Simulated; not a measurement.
# HgTe: response to strain

Aim: deform HgTe (zz strain of +3 %) and compute stress, forces and field gradients with LAPW, PAW and all-electron datasets made for the crystal.

Program: an electronic-structure code. Level of theory: DFT LDA, scalar-relativistic. These are calculated values, not measurements.

**1. Starting point**

The structure is cubic, space group F-43m (No. 216). The conventional cell has a = 6.447 Å, b = 6.447 Å, c = 6.447 Å, α = 90.00°, β = 90.00°, γ = 90.00°. Hg (site symmetry -43m) has 4 Te at 2.79 Å as nearest neighbours. Around Te (site symmetry -43m) lie 4 Hg at 2.79 Å.

As a file:

```cif
data_structure
_symmetry_space_group_name_H-M 'P 1'
_symmetry_Int_Tables_number 1
_cell_length_a 4.5587
_cell_length_b 4.5587
_cell_length_c 4.5587
_cell_angle_alpha 60.000
_cell_angle_beta 60.000
_cell_angle_gamma 60.000
_cell_volume 66.99
loop_
_atom_site_label
_atom_site_type_symbol
_atom_site_fract_x
_atom_site_fract_y
_atom_site_fract_z
_atom_site_occupancy
Hg1 Hg 0.00000 0.00000 0.00000 1
Te1 Te 0.75000 0.75000 0.75000 1
```

Atoms are numbered in the order of the input: Hg1, Te2.

**2. After the deformation**

Space group F-43m before, I-4m2 after.

**3. Full-potential LAPW**

input.yaml

```yaml
crystal:
  lattice:
    - [0.0, 3.2235, 3.320205]
    - [3.2235, 0.0, 3.320205]
    - [3.2235, 3.2235, 0.0]
  atoms:
    - { symbol: Hg, position: [0.0, 0.0, 0.0] }
    - { symbol: Te, position: [0.75, 0.75, 0.75] }
kpoints:
  mp_grid: { grid: [11, 11, 11] }
  band_path:
    path:
      - [0.0, 0.0, 0.0]
      - [0.5, 0.0, 0.5]
      - [0.75, 0.25, 0.5]
      - [0.5, 0.5, 0.5]
      - [0.0, 0.0, 0.0]
      - [0.5, 0.5, 0.0]
      - [0.6321755114, 0.6321755114, 0.2643510227]
      - [0.3678244886, 0.3678244886, 0.7356489773]
      - [0.0, 0.0, 0.0]
    npoints: 5
scf:
  occupations: { method: fermi_dirac, width: 0.03 }
hamiltonian:
  xc: lda
  pseudopotentials: { kind: all_electron, lapw: { basis_error: 0.0005 } }
output:
  forces: true
  stress: true
  eigenvalues: true
```

On the command line:

```sh
$ dft run input.yaml --threads 1 --pin off --max-ram 3072MiB --backend cpu --events-out ev --progress --plain --runs-dir out
```

The log of the run:

```text
LAPW: plane waves up to 8.473 Å⁻¹, error target 5.0e-4 eV per atom; small_component_spin mean_spin; Te in spheres of 1.392 Å, 24 of its electrons in bands, Dirac shells []; Hg in spheres of 1.427 Å, 44 of its electrons in bands, Dirac shells []
Engine: dft
Pseudopotentials: kind: all_electron
Pseudopotential: Hg, LAPW, valence charge 44, Koelling and Harmon's equation, gaussian nucleus
Pseudopotential: Te, LAPW, valence charge 24, Koelling and Harmon's equation, gaussian nucleus
Functional definition: SPW92
  exchange = slater_x
  correlation = pw_c
Crystal: 2 atoms, lattice volume = 69.000 Å³
Basis set: ecut = 273.53610797960545 eV, 717 PW (Γ), exchange–correlation at level 2
Bands: 41, of which v1, the nominal top of the filled ones, is band 34 counted from 1 (33 counted from 0)
Symmetry: 8 space group operations
Space group: I-4m2 (ITA 119), of the structure as read, at distance tolerance 4.1e-5 Å
k-points: 126 of 1331 (time reversal used)
Non-local potential: Hg, projectors of the file, none
Non-local potential: Te, projectors of the file, none
Initial density: superposition of atomic densities (chi_scale 0.1, normalization cell, long waves kept (reshape's long-wave potential 0.00 eV rms))
Initial wavefunctions: plane waves of lowest kinetic energy (no species holds an atomic orbital)
Functional: x = slater, c = lda
iter 1 solved again at ethr=5.30e-4 eV; its pass at ethr=1.00e-1 eV (dr2=3.61e-1 eV) is discarded
SCF iter   1: F=—  HF=-718271.259414 eV  |F-HF|=—  |Δ(HF+E_count)|=         —  Δρ=1.74e-2  dr2=3.61e-1  ethr=5.30e-4  ⟨swp⟩=2.8  Hψ=32195  notcnv=0
preconditioner: auto → Resta (q_TF=auto, 2.722 Å⁻¹)  ε∞=3.5  [insulator: Δε(μ)=0.418 eV  Ē_g=12.039 eV  σ=0.030 eV  W_gap=0.66  n_scr=22 (ndim 8)  ℏωp=19.0 eV  f_vac=0.332  D(μ)=0.04/eV (n_scr^D=0)  ε∞_Penn≈3.5]
SCF iter   2: F=—  HF=-718271.058662 eV  |F-HF|=—  |Δ(HF+E_count)|=   2.01e-1  Δρ=7.03e-3  dr2=4.18e-2  ethr=5.30e-4  ⟨swp⟩=2.3  Hψ=15916  notcnv=0
SCF iter   3: F=—  HF=-718271.042274 eV  |F-HF|=—  |Δ(HF+E_count)|=   1.64e-2  Δρ=4.81e-3  dr2=2.27e-2  ethr=6.15e-5  ⟨swp⟩=2.0  Hψ=15062  notcnv=0
iter 4 solved again at ethr=1.87e-6 eV; its pass at ethr=3.33e-5 eV (dr2=1.27e-3 eV) is discarded
SCF iter   4: F=—  HF=-718271.036316 eV  |F-HF|=—  |Δ(HF+E_count)|=         —  Δρ=1.29e-3  dr2=1.27e-3  ethr=1.87e-6  ⟨swp⟩=2.0  Hψ=26376  notcnv=0
the basis was enlarged: its passes take 141.3 KiB over the memory plan, 1 of 1 planned eigensolver slots
SCF iter   5: F=—  HF=-718271.036093 eV  |F-HF|=—  |Δ(HF+E_count)|=   2.23e-4  Δρ=2.62e-4  dr2=4.05e-5  ethr=1.87e-6  ⟨swp⟩=2.0  Hψ=14995  notcnv=0
SCF iter   6: F=—  HF=-718271.036095 eV  |F-HF|=—  |Δ(HF+E_count)|=   1.80e-6  Δρ=7.94e-5  dr2=5.88e-6  ethr=5.95e-8  ⟨swp⟩=2.0  Hψ=14996  notcnv=0
SCF iter   7: F=—  HF=-718271.036096 eV  |F-HF|=—  |Δ(HF+E_count)|=   8.24e-7  Δρ=2.87e-5  dr2=8.02e-7  ethr=8.64e-9  ⟨swp⟩=2.0  Hψ=14995  notcnv=0
SCF iter   8: F=-718271.036095 eV  HF=-718271.036095 eV  |F-HF|=2.21e-8  |Δ(HF+E_count)|=   5.15e-7  Δρ=8.28e-6  dr2=7.19e-8  ethr=1.18e-9  ⟨swp⟩=2.0  Hψ=14995  notcnv=0
SCF 1 converged in 8 iterations: F = -718271.036095 eV  dr2 = 7.19e-8
NSCF: frozen V_eff on 41 k-points
SCF converged after 8 iterations
Free energy (F): -718271.036095 eV
Harris-Foulkes:  -718271.036095 eV  (|F-HF|=2.21e-8)
Internal energy: -718271.035969 eV  (E = F + TS)
E sigma→0 (E₀):  -718271.036032 eV
Entropy (-TS):   -0.000127 eV (-0.063 meV/atom)
Fermi energy:    10.166635 eV
--- Per-component energies (eV) ---
  E_band       = -6115.663050
  E_kinetic    = 805267.022594
  E_xc         = -14478.696342
  E_electrostatic = -1509059.362221  (all electrons and nuclei)
  E_smearing   = -0.000127  (= −TS)
  E_closure    = 0.000000  (closes the sum)
  E_atoms      = -718266.013367  (free atoms, spherical and without spin; not in F)
  Σ components = -718271.036095   (vs F -718271.036095, Δ=0.00e0)
  Basis errors (estimates in eV, not in F): energy 2.2e-4 per atom: plane waves 2.0e-4 (1.2e-4 summed), levels above the bands 3.2e-137, relativity 6.3e-9, radial functions 2.1e-5, core shells 9.1e-9; eigenvalues (radial functions only) 5.3e-7; not estimated: angular momenta, meshes, grids; target (lapw.basis_error) 5.0e-4; muffin-tin radii Te 1.392 Å, Hg 1.427 Å
--- Forces (eV/Å), atoms counted from 1 ---
  atom   1  Hg     0.00000000    -0.00000000    -0.00000000
  atom   2  Te    -0.00000000     0.00000000     0.00000000
  max |Σ_I F_I| component: 2.78e-17 eV/Å
--- Stress (GPa, compression-positive) ---
       -1.346103      -0.000000       0.000000
       -0.000000      -1.346103       0.000000
        0.000000       0.000000      -1.903607
  P = ⅓ Tr σ = -1.5319 GPa (-15.319 kbar)
--- Band table (eV; the first three rows and the last of 126) ---
  k-point 0: bands = ["-334.6773", "-334.6756", "-334.6737", "-334.6726", "-334.6726", "-148.6547", "-104.8437", "-98.8739", "-98.8698", "-98.8698", "-82.8727", "-82.8727", "-82.8698", "-82.8693", "-82.8690", "-82.8690", "-82.8688", "-53.1605", "-53.1604", "-53.1604", "-26.4657", "-26.4657", "-26.4616", "-26.4585", "-26.4534", "-1.8065", "2.8995", "2.9063", "2.9063", "3.4008", "3.4217", "9.1362", "10.0410", "10.1481", "10.1481", "14.3427", "14.3427", "14.3497", "16.3387", "19.5561", "19.5755"]
  k-point 1: bands = ["-334.6773", "-334.6756", "-334.6737", "-334.6726", "-334.6726", "-148.6547", "-104.8437", "-98.8739", "-98.8698", "-98.8698", "-82.8727", "-82.8727", "-82.8698", "-82.8693", "-82.8690", "-82.8690", "-82.8688", "-53.1605", "-53.1604", "-53.1604", "-26.4657", "-26.4657", "-26.4616", "-26.4585", "-26.4534", "-1.7667", "2.9100", "2.9177", "2.9201", "3.4001", "3.4198", "8.5242", "9.9793", "10.0584", "10.5033", "14.1968", "14.4720", "14.4768", "16.9296", "18.8783", "19.2065"]
  k-point 2: bands = ["-334.6773", "-334.6756", "-334.6737", "-334.6726", "-334.6726", "-148.6547", "-104.8437", "-98.8739", "-98.8698", "-98.8698", "-82.8727", "-82.8727", "-82.8698", "-82.8693", "-82.8690", "-82.8690", "-82.8688", "-53.1605", "-53.1605", "-53.1604", "-26.4658", "-26.4657", "-26.4615", "-26.4585", "-26.4534", "-1.6569", "2.9393", "2.9474", "2.9711", "3.4004", "3.4165", "7.5113", "9.7460", "9.8377", "10.8207", "14.3382", "14.7627", "14.7728", "17.7201", "18.5616", "18.7376"]
  k-point 125: bands = ["-334.6773", "-334.6756", "-334.6737", "-334.6726", "-334.6726", "-148.6547", "-104.8437", "-98.8739", "-98.8698", "-98.8698", "-82.8727", "-82.8727", "-82.8698", "-82.8693", "-82.8690", "-82.8690", "-82.8688", "-53.1606", "-53.1605", "-53.1605", "-26.4654", "-26.4654", "-26.4623", "-26.4586", "-26.4530", "-1.0771", "3.0851", "3.2224", "3.2364", "3.4678", "3.8195", "4.6521", "7.8263", "8.0509", "12.1925", "12.8221", "17.6182", "18.4367", "18.6493", "20.6943", "21.4755"]
```

Wall time 60 s (1 thread of Intel Xeon 6975P-C (Granite Rapids), shared host); peak memory 0.73 GiB.

Result: pressure -1.53 GPa; no gap.

**4. PAW with frozen cores**

input.yaml

```yaml
crystal:
  lattice:
    - [0.0, 3.2235, 3.320205]
    - [3.2235, 0.0, 3.320205]
    - [3.2235, 3.2235, 0.0]
  atoms:
    - { symbol: Hg, position: [0.0, 0.0, 0.0] }
    - { symbol: Te, position: [0.75, 0.75, 0.75] }
kpoints:
  mp_grid: { grid: [11, 11, 11] }
scf:
  occupations: { method: fermi_dirac, width: 0.03 }
hamiltonian:
  xc: lda
  pseudopotentials: { kind: paw }
output:
  forces: true
  stress: true
  eigenvalues: true
  efg: { contact_densities: true }
```

On the command line:

```sh
$ dft run input.yaml --threads 1 --pin off --max-ram 3072MiB --backend cpu --events-out ev --progress --plain --runs-dir out
```

The log of the run:

```text
Te, Hg: output.efg is read without spin–orbit coupling, which moves field gradients at and beside such atoms by some per cent and up to a factor of two; PAW files take it under magnetization.noncollinear and magnetization.spin_orbit
[... 1 set-up line as earlier in the session ...]
Pseudopotentials: kind: paw
Pseudopotential: Hg, paw, valence charge 20, recommended cutoff 420 eV (normal)
Pseudopotential: Te, paw, valence charge 16, recommended cutoff 420 eV (normal)
[... 3 set-up lines as earlier in the session ...]
Crystal: 2 atoms, lattice volume = 69.000 Å³
Basis set: ecut = 420 eV, 1387 PW (Γ)
Bands: 22, of which v1, the nominal top of the filled ones, is band 18 counted from 1 (17 counted from 0)
[... 2 set-up lines as earlier in the session ...]
k-points: 126 of 1331 (time reversal used)
Non-local potential: Hg, projectors of the file, l = 0: 3, l = 1: 2, l = 2: 2, l = 3: 1
Non-local potential: Te, projectors of the file, l = 0: 2, l = 1: 2, l = 2: 2, l = 3: 2
PAW form: soft (Blöchl's): semilocal exchange-correlation on the pseudo side does not see the compensation charge
PAW frozen core: Hg, regenerated for the run's functional, and the local potential with it (the file was generated under x = pbe(κ = 0.804, μ = 0.2195149727645171), c = pbe(β = 0.06672455060314922))
PAW frozen core: Te, regenerated for the run's functional, and the local potential with it (the file was generated under x = pbe(κ = 0.804, μ = 0.2195149727645171), c = pbe(β = 0.06672455060314922))
PAW one-centre angular grid: Hg, 590 points (default); XC on 64 Gauss nodes
PAW one-centre angular grid: Te, 590 points (default); XC on 64 Gauss nodes
Initial density: superposition of atomic densities (neutral atoms: chi_scale 0, normalization atom), corrected by the library's trained network
Initial wavefunctions: pseudopotential atomic-orbital guess
[... 1 set-up line as earlier in the session ...]
SCF iter   1: F=—  HF=-20349.877677 eV  |F-HF|=—  |Δ(HF+E_count)|=         —  Δρ=4.46e-3  dr2=9.77e-3  ethr=1.77e-3  ⟨swp⟩=6.1  Hψ=13240  notcnv=0
preconditioner: auto → none  [insulator: Δε(μ)=0.345 eV  Ē_g=10.388 eV  σ=0.030 eV  W_gap=0.65  n_scr=14 (ndim 8)  ℏωp=19.0 eV  f_vac=0.188  D(μ)=0.04/eV (n_scr^D=0)  ε∞_Penn≈4.3]
SCF iter   2: F=—  HF=-20349.874447 eV  |F-HF|=—  |Δ(HF+E_count)|=   3.23e-3  Δρ=1.85e-3  dr2=8.48e-4  ethr=2.71e-5  ⟨swp⟩=2.0  Hψ=5989  notcnv=0
SCF iter   3: F=—  HF=-20349.874475 eV  |F-HF|=—  |Δ(HF+E_count)|=   2.79e-5  Δρ=7.07e-4  dr2=1.38e-4  ethr=2.35e-6  ⟨swp⟩=1.0  Hψ=2772  notcnv=0
SCF iter   4: F=—  HF=-20349.874487 eV  |F-HF|=—  |Δ(HF+E_count)|=   1.25e-5  Δρ=1.46e-4  dr2=1.95e-5  ethr=3.83e-7  ⟨swp⟩=2.4  Hψ=4059  notcnv=0
SCF iter   5: F=—  HF=-20349.874486 eV  |F-HF|=—  |Δ(HF+E_count)|=   8.69e-7  Δρ=1.99e-5  dr2=2.33e-7  ethr=5.42e-8  ⟨swp⟩=2.0  Hψ=3781  notcnv=0
SCF iter   6: F=-20349.874486 eV  HF=-20349.874486 eV  |F-HF|=1.39e-8  |Δ(HF+E_count)|=   2.85e-8  Δρ=5.64e-6  dr2=1.96e-8  ethr=2.78e-10  ⟨swp⟩=6.0  Hψ=12003  notcnv=0
SCF 1 converged in 6 iterations: F = -20349.874486 eV  dr2 = 1.96e-8
SCF converged after 6 iterations
Free energy (F): -20349.874486 eV
Harris-Foulkes:  -20349.874486 eV  (|F-HF|=1.39e-8)
Internal energy: -20349.874360 eV  (E = F + TS)
E sigma→0 (E₀):  -20349.874423 eV
Entropy (-TS):   -0.000127 eV (-0.063 meV/atom)
Fermi energy:    8.103942 eV
--- Per-component energies (eV) ---
  E_band       = -792.769709
  E_kinetic    = 785.208988
  E_local      = -4863.410008  (includes V_loc(G=0)·N_el)
  E_nonlocal   = -224.402536
  E_hartree    = 2352.862310
  E_xc         = -342.262660
  E_vxc        = -366.184427  (∫ρ·V_xc dr)
  E_paw        = -14165.121970  (= ΣΔE_a)
  E_vpaw       = -829.716097  (= ΣTr[D̂ρ^β])
  E_aug_tail   = 0.000620  (compensation charges beyond the density's cutoff)
  E_ewald      = -3894.003857
  E_core_change = 1.254754  (= ΣΔE_core)
  E_smearing   = -0.000127  (= −TS)
  E_closure    = -0.000000  (closes the sum)
  Σ components = -20349.874486   (vs F -20349.874486, Δ=0.00e0)
--- Forces (eV/Å), atoms counted from 1 ---
  atom   1  Hg    -0.00000000     0.00000000     0.00000000
  atom   2  Te     0.00000000     0.00000000     0.00000000
  max |Σ_I F_I| component: 6.59e-17 eV/Å
--- Stress (GPa, compression-positive) ---
       -1.356152       0.000000       0.000000
        0.000000      -1.356152       0.000000
        0.000000       0.000000      -1.914006
  P = ⅓ Tr σ = -1.5421 GPa (-15.421 kbar)
--- PAW observables at the nuclei: V_zz in 10²¹ V/m², potentials from the cell's mean, atoms counted from 1 ---
  atom   1  Hg V_zz =    -1.529515   η = 0.0000   by run symmetry: allowed
            electrostatic potential = -16788.340434 V   contact ρ = 14075393.233249 e/Å³
  atom   2  Te V_zz =    +1.593199   η = 0.0000   by run symmetry: allowed
            electrostatic potential = -8647.097191 V   contact ρ = 1462962.091471 e/Å³
--- Band table (eV; the first three rows and the last of 126) ---
  k-point 0: bands = ["-106.9327", "-55.2339", "-55.2339", "-55.2339", "-28.5499", "-28.5499", "-28.5453", "-28.5432", "-28.5374", "-3.8687", "0.8380", "0.8449", "0.8449", "1.3394", "1.3602", "7.0742", "7.9782", "8.0854", "8.0854", "12.2813", "12.2813", "12.2883"]
  k-point 1: bands = ["-106.9327", "-55.2339", "-55.2339", "-55.2339", "-28.5499", "-28.5499", "-28.5453", "-28.5431", "-28.5374", "-3.8289", "0.8486", "0.8563", "0.8587", "1.3387", "1.3584", "6.4622", "7.9166", "7.9957", "8.4408", "12.1353", "12.4104", "12.4153"]
  k-point 2: bands = ["-106.9327", "-55.2339", "-55.2339", "-55.2339", "-28.5500", "-28.5499", "-28.5453", "-28.5431", "-28.5373", "-3.7191", "0.8779", "0.8859", "0.9096", "1.3391", "1.3551", "5.4494", "7.6835", "7.7752", "8.7585", "12.2761", "12.7010", "12.7111"]
  k-point 125: bands = ["-106.9327", "-55.2340", "-55.2339", "-55.2339", "-28.5496", "-28.5495", "-28.5460", "-28.5432", "-28.5370", "-3.1395", "1.0238", "1.1610", "1.1750", "1.4064", "1.7576", "2.5911", "5.7647", "5.9893", "10.1304", "10.7601", "15.5539", "16.3730"]
```

Run time: 8.3 s. Hardware: 1 thread of Intel Xeon 6975P-C (Granite Rapids), shared host; peak memory 0.58 GiB.

Read from it: pressure -1.54 GPa; no gap; Vzz Hg1 -1.53 (η = 0.00), Te2 1.59 (η = 0.00) (10²¹ V/m²).

(Continued in part 2 of 2.)
